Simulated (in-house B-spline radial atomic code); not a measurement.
**U⁴⁰⁺: binding energies from hole states**

Aim: binding energies of the shells of U⁴⁰⁺, from runs with electrons taken out, set against the orbital energies of the parent.

Method: Dirac-Hartree-Fock, average of configuration, Fermi nucleus, basis-set limit. Code: in-house B-spline radial atomic code version 1.

## (1) What is computed

| Quantity | Value |
| --- | --- |
| element | uranium (Z = 92) |
| charge | +40 |
| electrons | 52 |
| configuration | [Kr] 4d10 4f6 |
| Hamiltonian | Dirac-Coulomb |
| nucleus | Fermi, rms radius 5.857 fm |

Outer shells as boxes (Hund's rule):

[Kr] 4d10 4f6
```
[Kr] core
4d [↑↓][↑↓][↑↓][↑↓][↑↓]
4f [↑ ][↑ ][↑ ][↑ ][↑ ][↑ ][  ]
```

The boxes draw the filling by Hund's rule, which heavy ions in jj coupling don't follow; these runs average over all states of the configuration.

Input settings:

```ini
Z = 92
electrons = 52.0
configuration = [Kr] 4d10 4f6
hamiltonian = dirac
method = hf
spin_polarised = False
nucleus = fermi
rms_radius = 5.8571
mass_number = 238
atomic_mass = 238.050786936
speed_of_light = 137.035999084
```

From the earlier run of the reference: total energy -27127.377057 hartree. Levels, eight at most:

| orbital | occupation | energy (eV) | <r> (bohr) |
| --- | --- | --- | --- |
| 3d5/2 | 6 | -5160.21 | 0.1395 |
| 4s1/2 | 2 | -2908.91 | 0.3087 |
| 4p1/2 | 2 | -2742.49 | 0.3056 |
| 4p3/2 | 4 | -2479.98 | 0.3350 |
| 4d3/2 | 4 | -2214.37 | 0.3263 |
| 4d5/2 | 6 | -2163.39 | 0.3349 |
| 4f5/2 | 2.57143 | -1845.90 | 0.3096 |
| 4f7/2 | 3.42857 | -1831.71 | 0.3133 |

## (2) The 1s hole

Settings: those of step 1 with these lines changed.

```diff
@@ -1,4 +1,4 @@
 Z = 92
-electrons = 52.0
-configuration = [Kr] 4d10 4f6
+electrons = 51.0
+configuration = 1s1 2s2 2p6 3s2 3p6 3d10 4s2 4p6 4d10 4f6
 hamiltonian = dirac
```

Main fields of the result record, rounded:

```text
{
  "status": "converged",
  "scf [iteration, energy, orbital gradient]": [
    [1, -22646.3113513, 6.79],
    [2, -22783.049104, 1.5],
    [3, -22791.2968667, 0.54],
    [4, -22792.4850028, 0.198],
    [5, -22792.6668606, 0.055],
    [6, -22792.6795202, 0.00098],
    [7, -22792.6795235, 2.7e-05],
    [8, -22792.6795235, 2.98e-07]
  ],
  "energy [hartree]": {"total": -22792.6795235, "kinetic": 27510.6136683, "nuclear": -56346.2043951, "coulomb": 6366.36609247, "exact_exchange": -323.454889145},
  "breit [hartree]": {"gaunt": 21.90236, "retardation": -2.904375, "frequency_dependence": -0.5532422},
  "qed [hartree]": {"self_energy": 21.27411, "uehling": -5.120144, "wichmann_kroll": 0.2726107},
  "total_with_corrections [hartree]": -22757.7753319,
  "orbitals [hartree, bohr; first row names the columns]": [
    ["name", "occ", "eps", "<r>"],
    ["1s1/2", 1.0, -4402.245, 0.013633],
    ["2s1/2", 2.0, -882.87129, 0.056015],
    ["2p1/2", 2.0, -858.3164, 0.045191],
    ["2p3/2", 4.0, -711.85788, 0.055396],
    ["3s1/2", 2.0, -271.24458, 0.14493],
    ["3p1/2", 2.0, -258.85383, 0.1357],
    ["3p3/2", 4.0, -224.34138, 0.15356],
    ["3d3/2", 4.0, -203.27611, 0.13227],
    ["3d5/2", 6.0, -196.25068, 0.13759],
    ["4s1/2", 2.0, -110.6746, 0.30476],
    ["4p1/2", 2.0, -104.79512, 0.30067],
    ["4p3/2", 4.0, -94.681863, 0.32991],
    ["4d3/2", 4.0, -84.810888, 0.32073],
    ["4d5/2", 6.0, -82.823447, 0.32932],
    ["4f5/2", 2.5714, -70.934713, 0.30378],
    ["4f7/2", 3.4286, -70.3765, 0.30757]
  ],
  "sum_r [bohr^k]": {"-1": 612.5493, "1": 10.59275, "2": 3.207588},
  "energy_minus_base [hartree]": 4334.69753,
  "energy_minus_base_with_corrections [hartree]": 4307.63916
}
```

Run time: 0.68 s. Hardware: 1 thread, shared host.

energy_minus_base is the energy less that of the reference run.

## (3) The 2s hole

Settings: those of step 2 with these lines changed.

```diff
@@ -2,3 +2,3 @@
 electrons = 51.0
-configuration = 1s1 2s2 2p6 3s2 3p6 3d10 4s2 4p6 4d10 4f6
+configuration = 1s2 2s1 2p6 3s2 3p6 3d10 4s2 4p6 4d10 4f6
 hamiltonian = dirac
```

From the record:

```text
{
  "status": "converged",
  "scf [iteration, energy, orbital gradient]": [
    [1, -26121.9462222, 6.78],
    [2, -26255.2193638, 1.62],
    [3, -26263.1252721, 0.59],
    [4, -26264.2669782, 0.213],
    [5, -26264.4422824, 0.0607],
    [6, -26264.4544146, 0.00113],
    [7, -26264.4544192, 1.73e-05],
    [8, -26264.4544192, 2.33e-07]
  ],
  "energy [hartree]": {"total": -26264.4544192, "kinetic": 32042.7594614, "nuclear": -64461.4782622, "coulomb": 6523.50828825, "exact_exchange": -369.243906652},
  "breit [hartree]": {"gaunt": 39.02002, "retardation": -4.114324, "frequency_dependence": -1.039186},
  "qed [hartree]": {"self_energy": 31.76695, "uehling": -7.906763, "wichmann_kroll": 0.4225302},
  "total_with_corrections [hartree]": -26206.2704709,
  "orbitals [hartree, bohr; first row names the columns]": [
    ["name", "occ", "eps", "<r>"],
    ["1s1/2", 2.0, -4356.054, 0.013658],
    ["2s1/2", 1.0, -877.6235, 0.056485],
    ["2p1/2", 2.0, -847.76699, 0.045626],
    ["2p3/2", 4.0, -705.5167, 0.05576],
    ["3s1/2", 2.0, -269.86219, 0.14543],
    ["3p1/2", 2.0, -257.15576, 0.13649],
    ["3p3/2", 4.0, -223.36897, 0.15415],
    ["3d3/2", 4.0, -203.03636, 0.13257],
    ["3d5/2", 6.0, -196.10005, 0.13783],
    ["4s1/2", 2.0, -110.29641, 0.30569],
    ["4p1/2", 2.0, -104.33163, 0.30192],
    ["4p3/2", 4.0, -94.408977, 0.33082],
    ["4d3/2", 4.0, -84.737614, 0.32112],
    ["4d5/2", 6.0, -82.775637, 0.32962],
    ["4f5/2", 2.5714, -71.004076, 0.3035],
    ["4f7/2", 3.4286, -70.443967, 0.30728]
  ],
  "sum_r [bohr^k]": {"-1": 700.8071, "1": 10.57048, "2": 3.213794},
  "energy_minus_base [hartree]": 862.922637,
  "energy_minus_base_with_corrections [hartree]": 859.144022
}
```

Run time: 0.68 s. Hardware: 1 thread, shared host.

## (4) The 2p1/2 hole

In configurations, a minus sign after the shell means j = l − 1/2 and a plus sign j = l + 1/2; the count of electrons follows.

Settings: those of step 3 with these lines changed.

```diff
@@ -2,3 +2,3 @@
 electrons = 51.0
-configuration = 1s2 2s1 2p6 3s2 3p6 3d10 4s2 4p6 4d10 4f6
+configuration = 1s2 2s2 2p-1 2p+4 3s2 3p6 3d10 4s2 4p6 4d10 4f6
 hamiltonian = dirac
```

From the record:

```text
{
  "status": "converged",
  "scf [iteration, energy, orbital gradient]": [
    [1, -26151.0382311, 6.78],
    [2, -26285.0299477, 1.55],
    [3, -26293.0202245, 0.571],
    [4, -26294.1736082, 0.208],
    [5, -26294.3505852, 0.0583],
    [6, -26294.3628475, 0.0011],
    [7, -26294.3628518, 1.91e-05],
    [8, -26294.3628518, 2.26e-07]
  ],
  "energy [hartree]": {"total": -26294.3628518, "kinetic": 32091.2375463, "nuclear": -64513.5739544, "coulomb": 6498.21442693, "exact_exchange": -370.240870659},
  "breit [hartree]": {"gaunt": 37.38341, "retardation": -3.935886, "frequency_dependence": -1.016181},
  "qed [hartree]": {"self_energy": 33.63779, "uehling": -8.364076, "wichmann_kroll": 0.4446499},
  "total_with_corrections [hartree]": -26236.1752232,
  "orbitals [hartree, bohr; first row names the columns]": [
    ["name", "occ", "eps", "<r>"],
    ["1s1/2", 2.0, -4361.1332, 0.013647],
    ["2s1/2", 2.0, -877.4698, 0.056294],
    ["2p1/2", 1.0, -851.47602, 0.045769],
    ["2p3/2", 4.0, -707.89746, 0.055666],
    ["3s1/2", 2.0, -270.32346, 0.14535],
    ["3p1/2", 2.0, -257.08162, 0.13634],
    ["3p3/2", 4.0, -223.65427, 0.15399],
    ["3d3/2", 4.0, -202.97624, 0.13258],
    ["3d5/2", 6.0, -196.25631, 0.13769],
    ["4s1/2", 2.0, -110.41427, 0.30543],
    ["4p1/2", 2.0, -104.32293, 0.30189],
    ["4p3/2", 4.0, -94.48703, 0.33056],
    ["4d3/2", 4.0, -84.724566, 0.32115],
    ["4d5/2", 6.0, -82.819216, 0.32941],
    ["4f5/2", 2.5714, -70.987313, 0.30357],
    ["4f7/2", 3.4286, -70.429462, 0.30733]
  ],
  "sum_r [bohr^k]": {"-1": 701.3825, "1": 10.57637, "2": 3.212573},
  "energy_minus_base [hartree]": 833.014205,
  "energy_minus_base_with_corrections [hartree]": 829.239269
}
```

Wall time 0.68 s (1 thread, shared host).

## (5) The 2p3/2 hole

Settings: those of step 4 with these lines changed.

```diff
@@ -2,3 +2,3 @@
 electrons = 51.0
-configuration = 1s2 2s2 2p-1 2p+4 3s2 3p6 3d10 4s2 4p6 4d10 4f6
+configuration = 1s2 2s2 2p-2 2p+3 3s2 3p6 3d10 4s2 4p6 4d10 4f6
 hamiltonian = dirac
```

From the record:

```text
{
  "status": "converged",
  "scf [iteration, energy, orbital gradient]": [
    [1, -26292.5420579, 6.75],
    [2, -26425.7575383, 1.58],
    [3, -26433.6675108, 0.566],
    [4, -26434.8099399, 0.203],
    [5, -26434.9853514, 0.0573],
    [6, -26434.997492, 0.00113],
    [7, -26434.9974966, 1.86e-05],
    [8, -26434.9974966, 2.92e-07]
  ],
  "energy [hartree]": {"total": -26434.9974966, "kinetic": 32626.6336858, "nuclear": -65212.8428974, "coulomb": 6524.76306482, "exact_exchange": -373.551349808},
  "breit [hartree]": {"gaunt": 38.8463, "retardation": -3.93251, "frequency_dependence": -0.7986423},
  "qed [hartree]": {"self_energy": 33.62875, "uehling": -8.441005, "wichmann_kroll": 0.4494911},
  "total_with_corrections [hartree]": -26375.2080664,
  "orbitals [hartree, bohr; first row names the columns]": [
    ["name", "occ", "eps", "<r>"],
    ["1s1/2", 2.0, -4355.591, 0.013653],
    ["2s1/2", 2.0, -876.06268, 0.056346],
    ["2p1/2", 2.0, -848.73275, 0.04563],
    ["2p3/2", 3.0, -706.74243, 0.055968],
    ["3s1/2", 2.0, -270.09986, 0.14546],
    ["3p1/2", 2.0, -257.20772, 0.13646],
    ["3p3/2", 4.0, -223.27896, 0.15402],
    ["3d3/2", 4.0, -203.10428, 0.13252],
    ["3d5/2", 6.0, -196.00398, 0.13789],
    ["4s1/2", 2.0, -110.35352, 0.30558],
    ["4p1/2", 2.0, -104.34517, 0.30188],
    ["4p3/2", 4.0, -94.38819, 0.33086],
    ["4d3/2", 4.0, -84.757438, 0.32104],
    ["4d5/2", 6.0, -82.755024, 0.32969],
    ["4f5/2", 2.5714, -71.005041, 0.3035],
    ["4f7/2", 3.4286, -70.443099, 0.3073]
  ],
  "sum_r [bohr^k]": {"-1": 708.9843, "1": 10.57126, "2": 3.214004},
  "energy_minus_base [hartree]": 692.37956,
  "energy_minus_base_with_corrections [hartree]": 690.206426
}
```

Wall time 0.67 s (1 thread, shared host).

## (6) The 3s hole

Settings: those of step 5 with these lines changed.

```diff
@@ -2,3 +2,3 @@
 electrons = 51.0
-configuration = 1s2 2s2 2p-2 2p+3 3s2 3p6 3d10 4s2 4p6 4d10 4f6
+configuration = 1s2 2s2 2p6 3s1 3p6 3d10 4s2 4p6 4d10 4f6
 hamiltonian = dirac
```

From the record:

```text
{
  "status": "converged",
  "scf [iteration, energy, orbital gradient]": [
    [1, -26730.5646193, 7.73],
    [2, -26855.8121419, 1.99],
    [3, -26862.9032277, 0.719],
    [4, -26863.9368799, 0.26],
    [5, -26864.0976675, 0.0722],
    [6, -26864.1084889, 0.00154],
    [7, -26864.1084941, 1.05e-05],
    [8, -26864.1084941, 1.74e-07]
  ],
  "energy [hartree]": {"total": -26864.1084941, "kinetic": 32956.4888712, "nuclear": -66073.0210775, "coulomb": 6636.57789574, "exact_exchange": -384.154183605},
  "breit [hartree]": {"gaunt": 40.92326, "retardation": -4.290024, "frequency_dependence": -1.012015},
  "qed [hartree]": {"self_energy": 33.33106, "uehling": -8.303416, "wichmann_kroll": 0.4427148},
  "total_with_corrections [hartree]": -26802.9811297,
  "orbitals [hartree, bohr; first row names the columns]": [
    ["name", "occ", "eps", "<r>"],
    ["1s1/2", 2.0, -4345.0196, 0.013657],
    ["2s1/2", 2.0, -870.37687, 0.056529],
    ["2p1/2", 2.0, -841.13549, 0.045796],
    ["2p3/2", 4.0, -700.06563, 0.055964],
    ["3s1/2", 1.0, -268.87999, 0.14643],
    ["3p1/2", 2.0, -254.97422, 0.13722],
    ["3p3/2", 4.0, -221.59922, 0.155],
    ["3d3/2", 4.0, -201.28866, 0.13355],
    ["3d5/2", 6.0, -194.53833, 0.13878],
    ["4s1/2", 2.0, -109.9346, 0.3063],
    ["4p1/2", 2.0, -103.94666, 0.303],
    ["4p3/2", 4.0, -94.082348, 0.3319],
    ["4d3/2", 4.0, -84.422276, 0.32242],
    ["4d5/2", 6.0, -82.493477, 0.33084],
    ["4f5/2", 2.5714, -70.983395, 0.30408],
    ["4f7/2", 3.4286, -70.430985, 0.3078]
  ],
  "sum_r [bohr^k]": {"-1": 718.3313, "1": 10.5217, "2": 3.215794},
  "energy_minus_base [hartree]": 263.268563,
  "energy_minus_base_with_corrections [hartree]": 262.433363
}
```

Run time: 0.72 s. Hardware: 1 thread, shared host.

Radial density 4πr²n(r) and radial functions P(r) = rR(r):

| r (bohr) | 4πr²n | 3s1/2 | 4f7/2 |
| --- | --- | --- | --- |
| 0.00112 | 26.05 | 0.6032 | 0.0000 |
| 0.00162 | 41.23 | 0.7487 | 0.0000 |
| 0.00234 | 62.43 | 0.9021 | 0.0000 |
| 0.00336 | 88.65 | 1.0377 | 0.0000 |
| 0.00485 | 116.6 | 1.1146 | 0.0000 |
| 0.00699 | 137.0 | 1.0571 | 0.0001 |
| 0.0101 | 140.3 | 0.7664 | 0.0004 |
| 0.0145 | 129.0 | 0.1742 | 0.0016 |
| 0.0209 | 126.9 | -0.6952 | 0.0058 |
| 0.0301 | 154.2 | -1.5206 | 0.0203 |
| 0.0434 | 175.5 | -1.6507 | 0.0655 |
| 0.0625 | 152.1 | -0.4756 | 0.1902 |
| 0.0901 | 151.2 | 1.6276 | 0.4807 |
| 0.130 | 156.0 | 2.9267 | 1.0072 |
| 0.187 | 94.26 | 2.2428 | 1.6386 |
| 0.269 | 99.04 | 0.8103 | 1.9288 |
| 0.388 | 66.98 | 0.1220 | 1.4753 |
| 0.560 | 9.738 | 0.0076 | 0.6215 |
| 0.806 | 0.2057 | 0.0003 | 0.1119 |
| 1.16 | 0.0003326 | 0.0000 | 0.0058 |

Clear maxima of the radial density (full grid of the record): 0.0084, 0.043, 0.11, 0.27 bohr.

X-ray form factor of the spherical density:

| sinθ/λ (1/Å) | f (electrons) |
| --- | --- |
| 0 | 51.000 |
| 0.1 | 50.764 |
| 0.2 | 50.065 |
| 0.3 | 48.931 |
| 0.4 | 47.408 |
| 0.6 | 43.436 |
| 0.8 | 38.705 |
| 1 | 33.788 |
| 1.4 | 25.142 |
| 1.8 | 19.314 |
| 2.5 | 14.355 |
| 4 | 8.856 |
| 6 | 5.114 |

## (7) The 3p1/2 hole

Settings: those of step 6 with these lines changed.

```diff
@@ -2,3 +2,3 @@
 electrons = 51.0
-configuration = 1s2 2s2 2p6 3s1 3p6 3d10 4s2 4p6 4d10 4f6
+configuration = 1s2 2s2 2p6 3s2 3p-1 3p+4 3d10 4s2 4p6 4d10 4f6
 hamiltonian = dirac
```

From the record:

```text
{
  "status": "converged",
  "scf [iteration, energy, orbital gradient]": [
    [1, -26743.0903475, 7.19],
    [2, -26869.2084221, 1.98],
    [3, -26876.3435143, 0.718],
    [4, -26877.3847168, 0.265],
    [5, -26877.5468901, 0.0713],
    [6, -26877.5577678, 0.00146],
    [7, -26877.5577729, 1.01e-05],
    [8, -26877.5577729, 1.8e-07]
  ],
  "energy [hartree]": {"total": -26877.5577729, "kinetic": 32976.5983881, "nuclear": -66097.2979552, "coulomb": 6627.84370225, "exact_exchange": -384.701908046},
  "breit [hartree]": {"gaunt": 40.59665, "retardation": -4.257521, "frequency_dependence": -1.018038},
  "qed [hartree]": {"self_energy": 33.76187, "uehling": -8.409671, "wichmann_kroll": 0.4477752},
  "total_with_corrections [hartree]": -26816.4001649,
  "orbitals [hartree, bohr; first row names the columns]": [
    ["name", "occ", "eps", "<r>"],
    ["1s1/2", 2.0, -4346.0081, 0.013656],
    ["2s1/2", 2.0, -871.06706, 0.056475],
    ["2p1/2", 2.0, -841.28141, 0.045832],
    ["2p3/2", 4.0, -700.56663, 0.05595],
    ["3s1/2", 2.0, -268.3737, 0.14605],
    ["3p1/2", 1.0, -255.8006, 0.13761],
    ["3p3/2", 4.0, -222.08827, 0.15488],
    ["3d3/2", 4.0, -201.11487, 0.13348],
    ["3d5/2", 6.0, -194.79859, 0.1387],
    ["4s1/2", 2.0, -110.04696, 0.30637],
    ["4p1/2", 2.0, -103.86853, 0.30277],
    ["4p3/2", 4.0, -94.132752, 0.33177],
    ["4d3/2", 4.0, -84.434837, 0.32235],
    ["4d5/2", 6.0, -82.52567, 0.3307],
    ["4f5/2", 2.5714, -70.956392, 0.30419],
    ["4f7/2", 3.4286, -70.457794, 0.30759]
  ],
  "sum_r [bohr^k]": {"-1": 718.5974, "1": 10.52683, "2": 3.216152},
  "energy_minus_base [hartree]": 249.819284,
  "energy_minus_base_with_corrections [hartree]": 249.014328
}
```

It took 0.67 s on 1 thread, shared host.

## (8) The 3p3/2 hole

Settings: those of step 7 with these lines changed.

```diff
@@ -2,3 +2,3 @@
 electrons = 51.0
-configuration = 1s2 2s2 2p6 3s2 3p-1 3p+4 3d10 4s2 4p6 4d10 4f6
+configuration = 1s2 2s2 2p6 3s2 3p-2 3p+3 3d10 4s2 4p6 4d10 4f6
 hamiltonian = dirac
```

From the record:

```text
{
  "status": "converged",
  "scf [iteration, energy, orbital gradient]": [
    [1, -26778.7997584, 7.77],
    [2, -26902.4886924, 1.82],
    [3, -26909.388591, 0.691],
    [4, -26910.3979055, 0.259],
    [5, -26910.5556785, 0.0664],
    [6, -26910.566179, 0.0015],
    [7, -26910.5661842, 9.58e-06],
    [8, -26910.5661842, 1.73e-07]
  ],
  "energy [hartree]": {"total": -26910.5661842, "kinetic": 33103.1934905, "nuclear": -66270.5138706, "coulomb": 6642.87725742, "exact_exchange": -386.123061553},
  "breit [hartree]": {"gaunt": 40.90514, "retardation": -4.256586, "frequency_dependence": -0.9581939},
  "qed [hartree]": {"self_energy": 33.76616, "uehling": -8.43048, "wichmann_kroll": 0.4490663},
  "total_with_corrections [hartree]": -26849.0547789,
  "orbitals [hartree, bohr; first row names the columns]": [
    ["name", "occ", "eps", "<r>"],
    ["1s1/2", 2.0, -4344.6157, 0.013657],
    ["2s1/2", 2.0, -870.38098, 0.056492],
    ["2p1/2", 2.0, -840.96056, 0.045795],
    ["2p3/2", 4.0, -699.73189, 0.056012],
    ["3s1/2", 2.0, -268.09844, 0.1461],
    ["3p1/2", 2.0, -255.18574, 0.13725],
    ["3p3/2", 3.0, -221.92185, 0.1555],
    ["3d3/2", 4.0, -201.20115, 0.13361],
    ["3d5/2", 6.0, -194.2751, 0.13881],
    ["4s1/2", 2.0, -109.99247, 0.30654],
    ["4p1/2", 2.0, -103.93542, 0.30306],
    ["4p3/2", 4.0, -94.032146, 0.33159],
    ["4d3/2", 4.0, -84.400366, 0.32251],
    ["4d5/2", 6.0, -82.461131, 0.331],
    ["4f5/2", 2.5714, -70.971989, 0.30418],
    ["4f7/2", 3.4286, -70.387565, 0.30808]
  ],
  "sum_r [bohr^k]": {"-1": 720.4805, "1": 10.51648, "2": 3.214824},
  "energy_minus_base [hartree]": 216.810872,
  "energy_minus_base_with_corrections [hartree]": 216.359714
}
```

It took 0.67 s on 1 thread, shared host.

## (9) The 3d3/2 hole

Settings: those of step 8 with these lines changed.

```diff
@@ -2,3 +2,3 @@
 electrons = 51.0
-configuration = 1s2 2s2 2p6 3s2 3p-2 3p+3 3d10 4s2 4p6 4d10 4f6
+configuration = 1s2 2s2 2p6 3s2 3p6 3d-3 3d+6 4s2 4p6 4d10 4f6
 hamiltonian = dirac
```

From the record:

```text
{
  "status": "converged",
  "scf [iteration, energy, orbital gradient]": [
    [1, -26798.0518493, 6.7],
    [2, -26923.4809388, 1.84],
    [3, -26930.4747331, 0.687],
    [4, -26931.4990363, 0.256],
    [5, -26931.6592953, 0.0648],
    [6, -26931.6699385, 0.00128],
    [7, -26931.6699428, 1.18e-05],
    [8, -26931.6699428, 1.98e-07]
  ],
  "energy [hartree]": {"total": -26931.6699428, "kinetic": 33127.4809839, "nuclear": -66302.0070172, "coulomb": 6629.62273969, "exact_exchange": -386.766649241},
  "breit [hartree]": {"gaunt": 41.04536, "retardation": -4.299961, "frequency_dependence": -1.005567},
  "qed [hartree]": {"self_energy": 33.84743, "uehling": -8.431177, "wichmann_kroll": 0.4491549},
  "total_with_corrections [hartree]": -26870.0282748,
  "orbitals [hartree, bohr; first row names the columns]": [
    ["name", "occ", "eps", "<r>"],
    ["1s1/2", 2.0, -4344.5352, 0.013658],
    ["2s1/2", 2.0, -871.03033, 0.056493],
    ["2p1/2", 2.0, -841.27028, 0.045791],
    ["2p3/2", 4.0, -700.54423, 0.05597],
    ["3s1/2", 2.0, -268.78321, 0.14599],
    ["3p1/2", 2.0, -255.20725, 0.1372],
    ["3p3/2", 4.0, -222.19867, 0.15484],
    ["3d3/2", 3.0, -201.63575, 0.13415],
    ["3d5/2", 6.0, -194.95817, 0.13862],
    ["4s1/2", 2.0, -110.07377, 0.30633],
    ["4p1/2", 2.0, -103.97092, 0.30292],
    ["4p3/2", 4.0, -94.142631, 0.33175],
    ["4d3/2", 4.0, -84.402324, 0.32182],
    ["4d5/2", 6.0, -82.551248, 0.33061],
    ["4f5/2", 2.5714, -70.917382, 0.30438],
    ["4f7/2", 3.4286, -70.466013, 0.30751]
  ],
  "sum_r [bohr^k]": {"-1": 720.8228, "1": 10.52913, "2": 3.216581},
  "energy_minus_base [hartree]": 195.707114,
  "energy_minus_base_with_corrections [hartree]": 195.386218
}
```

Run time: 0.7 s. Hardware: 1 thread, shared host.

## (10) What the holes cost

| hole | ΔSCF (eV) | with Breit, QED, recoil (eV) | −ε of the parent (eV) | −ε less ΔSCF (eV) |
| --- | --- | --- | --- | --- |
| 1s | 117953.1 | 117216.8 | 118032.9 | 79.73 |
| 2s | 23481.3 | 23378.5 | 23519.9 | 38.62 |
| 2p1/2 | 22667.5 | 22564.8 | 22711.7 | 44.27 |
| 2p3/2 | 18840.6 | 18781.5 | 18879.0 | 38.39 |
| 3s | 7163.90 | 7141.18 | 7178.37 | 14.47 |
| 3p1/2 | 6797.93 | 6776.03 | 6813.73 | 15.80 |
| 3p3/2 | 5899.72 | 5887.45 | 5913.02 | 13.30 |
| 3d3/2 | 5325.46 | 5316.73 | 5341.70 | 16.24 |

What this shows: Koopmans' values overshoot, as they freeze the orbitals; relaxation lowers the cost by 79.7 eV for 1s and 16.24 eV for 3d3/2. The difference of the 1s and 2p3/2 holes gives a Kα1 line at 98435.4 eV for this charge state (with Breit, QED and recoil). The spin-orbit splitting of the 2p hole is 3783.28 eV with those corrections. Values are for the free ion, measured from the vacuum level.
